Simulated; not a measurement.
Mn2Ge, 3 atoms in the cell. It takes space group F-43m (No. 216, cubic). The conventional cell has a = 5.462 Å, b = 5.462 Å, c = 5.462 Å, α = 90.00°, β = 90.00°, γ = 90.00°. Ge (site symmetry -43m) is surrounded by 4 Mn at 2.37 Å. Around Mn (site symmetry -43m) lie 4 Mn at 2.37 Å. Around Mn (site symmetry -43m) lie 4 Ge at 2.37 Å and 4 Mn at 2.37 Å. The cell comes from a database or a generator and needn't be the stable form of this composition.

```yaml
Program: an electronic-structure code
Task: single point
Functional: r2SCANh
Potentials_or_basis: built-in PAW
Cutoff: "500 eV (not typed: the program's choice for these potentials)"
k_mesh: 4 × 4 × 4
Occupations: fermi-dirac, width 0.05 eV
Spin: collinear spin, ferromagnetic start
Starting_moments: "[0.0, 4.0, 4.0] μB"
```

Hardware: 1 × NVIDIA H100 80GB HBM3 with 2 threads of AMD EPYC 7R13 Processor (Zen 3) (shared host).

Problem. How long does it take, and how much memory?

Solution. Run time: 46 s on 1 × NVIDIA H100 80GB HBM3 with 2 threads of AMD EPYC 7R13 Processor (Zen 3), with other jobs on the host, peak memory 1.6 GiB. Counts: scf iterations 99, plane waves 1037, k points 8, bands 32.
